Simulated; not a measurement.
# An interface of Pd on Ti, part 3 of 3

Aim: for Ti, relax bulk Pd, strain Pd to the base's plane, then build the interface, and read its line-up and energy.

DFT PBEsol, scalar-relativistic, plane waves, PAW.

**8. The interface relaxed**

The input, input.yaml:

```yaml
crystal:
  lattice:
    - [2.867913606, 0.0, 0.0]
    - [-1.433956803, 2.4836860387, 0.0]
    - [11.4530179782, 6.6124030128, 17.9291146666]
  atoms:
    - { symbol: Ti, position: [0.5181744213, 0.2590872107, 0.0278876012] }
    - { symbol: Ti, position: [0.4894098341, 0.244704917, 0.1584931385] }
    - { symbol: Ti, position: [0.4606452468, 0.2303226234, 0.2890986757] }
    - { symbol: Ti, position: [0.4318806596, 0.2159403298, 0.419704213] }
    - { symbol: Pd, position: [0.4318806596, 0.2159403298, 0.544704213] }
    - { symbol: Pd, position: [0.4606452468, 0.2303226234, 0.6640986757] }
    - { symbol: Pd, position: [0.4894098341, 0.244704917, 0.7834931385] }
    - { symbol: Pd, position: [0.5181744213, 0.2590872107, 0.9028876012] }
basis:
  ecutwfc: 420
kpoints:
  mp_grid: { grid: [12, 12, 2] }
hamiltonian:
  xc: pbesol
scf:
  occupations: { method: gaussian, width: 0.1 }
output:
  forces: true
  stress: true
  eigenvalues: true
  populations: true
relax:
  adjacent_minimum: "off"
  f_tol: 0.02
  max_steps: 70
  cell: { fix: [a, b, gamma], stress_tol: 0.15 }
```

What it wrote:

```text
Warning: RAYON_NUM_THREADS=1 ignored (pool sized by the plan → 1); use --threads N
Engine: dft, x86_64-unknown-linux-gnu
Pseudopotentials: kind: paw
Pseudopotential: Ti, paw, valence charge 12, recommended cutoff 420 eV (normal), Ti.paw
Pseudopotential: Pd, paw, valence charge 18, recommended cutoff 420 eV (normal), Pd.paw
Functional definition: PBEsol
  exchange = pbesol_x
  correlation = pbesol_c
Crystal: 8 atoms, lattice volume = 127.709 Å³
Basis set: ecut = 420 eV, 2501 PW (Γ), exchange–correlation on 40×40×300 points (8 copies of the dense FFT grid, shifted against one another)
Bands: 72, of which v1, the nominal top of the filled ones, is band 60 counted from 1 (59 counted from 0)
Symmetry: 4 space group operations
Space group: C2/m (ITA 12), of the structure as read, at distance tolerance 5.0e-5 Å
k-points: 86 of 288
Non-local potential: Ti, projectors of the file, l = 0: 3, l = 1: 2, l = 2: 3, l = 3: 1
Non-local potential: Pd, projectors of the file, l = 0: 2, l = 1: 2, l = 2: 2, l = 3: 1
PAW form: soft (Blöchl's): semilocal exchange-correlation on the pseudo side does not see the compensation charge
PAW frozen core: Ti, regenerated for the run's functional, and the local potential with it (the file was generated under x = pbe(κ = 0.804, μ = 0.2195149727645171), c = pbe(β = 0.06672455060314922))
PAW frozen core: Pd, regenerated for the run's functional, and the local potential with it (the file was generated under x = pbe(κ = 0.804, μ = 0.2195149727645171), c = pbe(β = 0.06672455060314922))
PAW one-centre angular grid: Ti, 590 points (default); XC on 64 Gauss nodes
PAW one-centre angular grid: Pd, 590 points (default); XC on 64 Gauss nodes
Initial density: superposition of atomic densities (neutral atoms: chi_scale 0, normalization atom), corrected by the library's trained network
Initial wavefunctions: pseudopotential atomic-orbital guess
Functional: x = pbesol(κ = 0.804, μ = 0.12345679012345678), c = pbesol(β = 0.046)
SCF iter   1: F=—  HF=-37523.456446 eV  |F-HF|=—  |Δ(HF+E_count)|=         —  Δρ=4.54e-2  dr2=5.24e1  ethr=1.77e-3  ⟨swp⟩=4.1  Hψ=18632  notcnv=0
preconditioner: auto → Kerker (q_TF=auto, 2.700 Å⁻¹)  [metal: Δε(μ)=0.001 eV  Ē_g=3.688 eV  σ=0.100 eV  W_gap=0.01  n_scr=50 (ndim 8)  ℏωp=24.6 eV  f_vac=0.000  D(μ)=14.57/eV (n_scr^D=198)]
SCF iter   2: F=—  HF=-37523.198832 eV  |F-HF|=—  |Δ(HF+E_count)|=   2.58e-1  Δρ=1.47e-2  dr2=8.25e0  ethr=1.77e-3  ⟨swp⟩=2.0  Hψ=7624  notcnv=0  defer=185
SCF iter   3: F=—  HF=-37523.149755 eV  |F-HF|=—  |Δ(HF+E_count)|=   4.91e-2  Δρ=3.37e-3  dr2=3.52e-1  ethr=1.77e-3  ⟨swp⟩=1.0  Hψ=5876  notcnv=0  defer=185
SCF iter   4: F=—  HF=-37523.145146 eV  |F-HF|=—  |Δ(HF+E_count)|=   4.61e-3  Δρ=7.79e-4  dr2=6.31e-3  ethr=2.93e-4  ⟨swp⟩=1.0  Hψ=5912  notcnv=0  defer=312
SCF iter   5: F=—  HF=-37523.144909 eV  |F-HF|=—  |Δ(HF+E_count)|=   2.37e-4  Δρ=1.96e-4  dr2=1.35e-4  ethr=5.26e-6  ⟨swp⟩=1.0  Hψ=5983  notcnv=0  defer=310
SCF iter   6: F=—  HF=-37523.144900 eV  |F-HF|=—  |Δ(HF+E_count)|=   8.99e-6  Δρ=5.39e-5  dr2=8.25e-6  ethr=1.12e-7  ⟨swp⟩=1.7  Hψ=6395  notcnv=0  defer=310
SCF iter   7: F=—  HF=-37523.144913 eV  |F-HF|=—  |Δ(HF+E_count)|=   1.28e-5  Δρ=1.92e-5  dr2=2.81e-6  ethr=6.88e-9  ⟨swp⟩=2.5  Hψ=8980  notcnv=0  defer=312
SCF iter   8: F=—  HF=-37523.144913 eV  |F-HF|=—  |Δ(HF+E_count)|=   6.86e-8  Δρ=5.68e-6  dr2=1.20e-7  ethr=2.34e-9  ⟨swp⟩=1.0  Hψ=5874  notcnv=0  defer=312
SCF iter   9: F=-37523.144913 eV  HF=-37523.144913 eV  |F-HF|=2.16e-8  |Δ(HF+E_count)|=   7.90e-9  Δρ=1.92e-6  dr2=2.22e-8  ethr=8.33e-11  ⟨swp⟩=7.2  Hψ=19567  notcnv=0
SCF 1 converged in 9 iterations: F = -37523.144913 eV  dr2 = 2.22e-8
relax step   1: F+E_penalty+E_count = -37523.14491266 eV  Δ(F+E_penalty+E_count) = +0.000e0 eV  max|allowed force component| = 1.440e0 eV/Å  Δτ_max = 0.0000 Å  P = -4.565 GPa  Ω = 127.709 Å³  fix = [a, b, gamma]  reactions: a -6.168, b -4.187 GPa; gamma +1.144 GPa/rad  (9 SCF iters, dr2 threshold 1.00e-7 eV, accepted)
[... 16 lines left out ...]
relax step   2: F+E_penalty+E_count = -37523.46101335 eV  Δ(F+E_penalty+E_count) = -3.161e-1 eV  max|allowed force component| = 3.303e-1 eV/Å  Δτ_max = 0.1981 Å  P = -0.826 GPa  Ω = 124.957 Å³  energy of the carried Pulay correction = +4.804e-4 eV  fix = [a, b, gamma]  reactions: a -2.795, b -1.901 GPa; gamma +0.516 GPa/rad  (10 SCF iters, dr2 threshold 8.00e-7 eV, accepted)
[... 11 lines left out ...]
relax step   3: F+E_penalty+E_count = -37523.47384974 eV  Δ(F+E_penalty+E_count) = -1.284e-2 eV  max|allowed force component| = 1.308e-1 eV/Å  Δτ_max = 0.0370 Å  P = -2.830 GPa  Ω = 126.144 Å³  energy of the carried Pulay correction = +2.719e-4 eV  fix = [a, b, gamma]  reactions: a -4.503, b -3.025 GPa; gamma +0.853 GPa/rad  (7 SCF iters, dr2 threshold 8.00e-7 eV, accepted)
[... 12 lines left out ...]
relax step   4: F+E_penalty+E_count = -37523.47654262 eV  Δ(F+E_penalty+E_count) = -2.693e-3 eV  max|allowed force component| = 2.989e-2 eV/Å  Δτ_max = 0.0221 Å  P = -2.100 GPa  Ω = 125.720 Å³  energy of the carried Pulay correction = +3.462e-4 eV  fix = [a, b, gamma]  reactions: a -3.905, b -2.615 GPa; gamma +0.745 GPa/rad  (7 SCF iters, dr2 threshold 8.00e-7 eV, accepted)
[... 11 lines left out ...]
relax step   5: F+E_penalty+E_count = -37523.47703187 eV  Δ(F+E_penalty+E_count) = -4.893e-4 eV  max|allowed force component| = 3.965e-3 eV/Å  Δτ_max = 0.0074 Å  P = -2.238 GPa  Ω = 125.783 Å³  energy of the carried Pulay correction = +3.351e-4 eV  fix = [a, b, gamma]  reactions: a -4.019, b -2.689 GPa; gamma +0.768 GPa/rad  (7 SCF iters, dr2 threshold 1.19e-7 eV, accepted)
[... 11 lines left out ...]
relax step   6: F+E_penalty+E_count = -37523.47663132 eV  Δ(F+E_penalty+E_count) = +4.006e-4 eV  max|allowed force component| = 3.780e-3 eV/Å  Δτ_max = 0.0000 Å  P = -2.233 GPa  Ω = 125.783 Å³  fix = [a, b, gamma]  reactions: a -4.016, b -2.687 GPa; gamma +0.767 GPa/rad  stress off target by 6.15e-3 GPa on what of the cell is left free  SCF on the basis re-selected at this cell (its energy is not comparable with the rows above)  (6 SCF iters)
basis re-selected at this cell: Δ(F+E_penalty+E_count) = +4.006e-4 eV, ΔP = +0.005 GPa vs the last step (what re-selecting the basis moved, of the pressure what is left beyond the Pulay correction that the steps carried, after the strain that the cell walked since its last selection, with what the two solves' SCF thresholds leave and, on support functions, any second-order correction that the steps lacked; it is no measure of the basis error at this ecutwfc). This SCF's stress stands 6.15e-3 GPa from its target on what of the cell is left free (relax.cell.stress_tol is 1.50e-1 GPa) and its largest allowed force component is 3.78e-3 eV/Å (relax.f_tol is 2.00e-2 eV/Å): within both
SCF converged after 6 iterations
Free energy (F): -37523.476631 eV
Harris-Foulkes:  -37523.476631 eV  (|F-HF|=2.91e-11)
Internal energy: -37523.427806 eV  (E = F + TS)
E sigma→0 (E₀):  -37523.452218 eV
Entropy (-TS):   -0.048826 eV (-6.103 meV/atom)
Fermi energy:    16.550326 eV
--- Per-component energies (eV) ---
  E_band       = -1254.225828
  E_kinetic    = 3148.364484
  E_local      = -16979.847368  (includes V_loc(G=0)·N_el)
  E_nonlocal   = 913.125089
  E_hartree    = 7499.266201
  E_xc         = -1059.136487
  E_vxc        = -1332.829700  (∫ρ·V_xc dr)
  E_paw        = -18829.731221  (= ΣΔE_a)
  E_vpaw       = -2001.571197  (= ΣTr[D̂ρ^β])
  E_aug_tail   = 0.001173  (compensation charges beyond the density's cutoff)
  E_ewald      = -12217.237310
  E_core_change = 1.767634  (= ΣΔE_core)
  E_smearing   = -0.048826  (= −TS)
  E_closure    = 0.000000  (closes the sum)
  Σ components = -37523.476631   (vs F -37523.476631, Δ=0.00e0)
--- Forces (eV/Å), atoms counted from 1 ---
  atom   1  Ti     0.00011973     0.00006913     0.00231669
  atom   2  Ti     0.00002320     0.00001340    -0.00377995
  atom   3  Ti    -0.00002320    -0.00001340     0.00377995
  atom   4  Ti    -0.00011973    -0.00006913    -0.00231669
  atom   5  Pd     0.00011656     0.00006730    -0.00055242
  atom   6  Pd     0.00000168     0.00000097     0.00229854
  atom   7  Pd    -0.00000168    -0.00000097    -0.00229854
  atom   8  Pd    -0.00011656    -0.00006730     0.00055242
  max |Σ_I F_I| component: 3.25e-19 eV/Å
--- Stress (GPa, compression-positive) ---
       -3.347699       0.006421      -0.000048
        0.006421      -3.355114      -0.000028
       -0.000048      -0.000028       0.004999
  P = ⅓ Tr σ = -2.2326 GPa (-22.326 kbar)
--- Band table (eV; the first three rows and the last of 86) ---
  k-point 0: bands = ["-67.9564", "-67.9564", "-67.1174", "-67.0892", "-39.9551", "-39.9523", "-39.7528", "-39.7010", "-33.8737", "-33.8724", "-33.5132", "-33.5132", "-33.5130", "-33.5130", "-32.9509", "-32.7603", "-32.7601", "-32.7511", "-32.7248", "-32.7246", "-16.5485", "-16.4502", "-16.0744", "-15.9933", "-15.9929", "-15.9924", "-15.9921", "-15.8560", "-15.7893", "-15.7886", "-15.7542", "-15.7539", "9.7144", "10.1296", "10.7325", "11.3382", "11.5426", "11.8602", "12.2972", "13.2049", "13.4898", "13.4899", "13.5060", "13.5060", "13.9458", "13.9458", "14.0295", "14.0297", "14.1793", "14.2063", "14.6198", "14.6198", "14.8377", "14.8378", "15.2661", "15.5416", "15.5421", "16.3019", "16.3019", "16.5632", "16.8110", "17.1062", "17.3733", "17.3737", "17.4315", "17.5409", "17.5419", "17.5802", "17.5809", "17.7514", "17.7520", "18.0881"]
[... 3 lines left out ...]
--- Relaxed structure (5 steps of the walk, 5 accepted, 1 SCFs on fresh bases) ---
  F+E_penalty+E_count = -37523.47663132 eV   max|allowed force component| = 3.780e-3 eV/Å   (the final SCF, on the basis selected at the relaxed cell)
  cell:  # Å, volume = 125.7834 Å³
    - [2.8679128981916318, -4.086758714054058e-7, 0.002014938504297581]
    - [-1.4339568030194991, 2.4836860386887425, 4.647907972665035e-12]
    - [11.46561084520333, 6.619673507868393, 17.66952186439359]
  atoms:
    - { symbol: Ti, position: [0.5191900720873648, 0.25959503604368245, 0.027887462736260693] }
    - { symbol: Ti, position: [0.5084008448913804, 0.2542004224456901, 0.15487628215899632] }
    - { symbol: Ti, position: [0.4416542360086202, 0.2208271180043101, 0.2927155320410037] }
    - { symbol: Ti, position: [0.43086500881263534, 0.2154325044063179, 0.4197043514637393] }
    - { symbol: Pd, position: [0.4858109823031276, 0.24290549115156423, 0.5343797990164239] }
    - { symbol: Pd, position: [0.4726814347977166, 0.23634071739885876, 0.6617636580203071] }
    - { symbol: Pd, position: [0.4773736461022837, 0.23868682305114186, 0.7858281561796929] }
    - { symbol: Pd, position: [0.464244098596871, 0.2321220492984355, 0.9132120151835765] }
--- Löwdin populations: 8 sites ---
  site symbol       q [e]
     0     Ti     12.0398
     1     Ti     11.9089
     2     Ti     11.9089
     3     Ti     12.0398
     4     Pd     17.2875
     5     Pd     17.4397
     6     Pd     17.4397
     7     Pd     17.2875
  spilling = 0.022070 (of n_electrons = 120.000000)
```

Run time: 2.5 min. Hardware: 1 thread of an x86-64 CPU, shared host; peak memory 0.87 GiB.

Relaxation path:

| step | energy from step 1 (eV/cell) | largest force component (eV/Å) | pressure (GPa) | volume (Å³) |
| --- | --- | --- | --- | --- |
| 1 | 0.0000 | 1.4396 | -4.56 | 127.71 |
| 2 | -0.3161 | 0.3303 | -0.83 | 124.96 |
| 3 | -0.3289 | 0.1308 | -2.83 | 126.14 |
| 4 | -0.3316 | 0.0299 | -2.10 | 125.72 |
| 5 | -0.3321 | 0.0040 | -2.24 | 125.78 |
| 6 | -0.3317 | 0.0038 | -2.23 | 125.78 |

Step 1 is the start. Step 6 repeats the geometry before it on a plane-wave basis chosen anew for that cell, so its energy need not be comparable with the rows above.

|  | before | after | change |
| --- | --- | --- | --- |
| a (Å) | 2.868 | 2.868 | 0.0 % |
| b (Å) | 2.868 | 2.868 | 0.0 % |
| c (Å) | 22.279 | 22.079 | -0.9 % |
| β (°) | 59.06 | 58.68 | -0.7 % |
| volume (Å³/atom) | 15.96 | 15.72 | -1.5 % |
| shortest distance (Å) | 2.703 | 2.616 | -3.2 % |
| space group (0.01 Å) | C2/m | R-3m | changed |

Forces and stress were held to the start's 4 operations: a distortion of lower symmetry was not tested.

Plane-averaged electrostatic potential energy of an electron across the stack, counted from the Fermi level:

(z (Å), V (eV)): (0.00, -9.37), (0.47, -13.58), (0.71, -12.62), (1.18, -5.46), (1.41, -1.81), (1.88, -2.65), (2.12, -6.72), (2.59, -12.94), (2.83, -13.23), (3.30, -7.82), (3.53, -3.36), (4.00, 0.14), (4.24, -1.34), (4.71, -9.59), (4.94, -12.48), (5.42, -12.19), (5.65, -9.11), (6.12, -1.49), (6.36, -0.91), (6.83, -7.36), (7.06, -11.18), (7.53, -13.35), (7.77, -11.35), (8.24, -3.56), (8.48, -2.05), (8.95, -9.89), (9.18, -14.74), (9.65, -15.23), (9.89, -10.37), (10.36, -0.18), (10.60, 1.01), (11.07, -5.75), (11.30, -11.33), (11.77, -16.20), (12.01, -12.64), (12.48, -1.81), (12.71, 0.95), (13.19, -3.98), (13.42, -9.62), (13.89, -16.52), (14.13, -14.08), (14.60, -3.41), (14.83, 0.41), (15.30, -1.77), (15.54, -7.12), (16.01, -16.54), (16.25, -16.56), (16.72, -7.63), (16.95, -3.18), (17.42, -5.17)

Per atom:

```csv
atom,Löwdin electrons
Ti1,12.04
Ti2,11.91
Ti3,11.91
Ti4,12.04
Pd5,17.29
Pd6,17.44
Pd7,17.44
Pd8,17.29
```

The Löwdin counts miss 2.65 of the 120 electrons, which the atomic orbitals do not span, so they are no charges.

The plane's vectors are held, so a pressure remains.

**9. What the interface gives**

```csv
quantity,value
distance across the interface (one of the two),2.03 Å
slope of the mean potential in base and film,"0.000, 0.000 eV/Å"
"excess energy, both interfaces",-3.79 J/m²
```

**10. Results**

What follows sums up all 3 parts.

| quantity | value |
| --- | --- |
| strain of the film in the plane (xx, yy) | +4.7 %, +4.7 % |
| strain energy of the film | 48 meV/atom |
| excess energy, both interfaces | -3.79 J/m² |

In words: The cell lies 3.79 J/m² under the two bulk references, so the contact is favourable. A measured lattice constant a of Pd is 3.8902 Å (293.15 K; quoted in “Dislocation healing during hydrogen absorption and desorption in palladium”, 2022, arxiv:2204.14071); the calculated 3.875 Å misses it by -0.4 %. That is the cell relaxed with PBEsol. The calculation is for a static lattice.
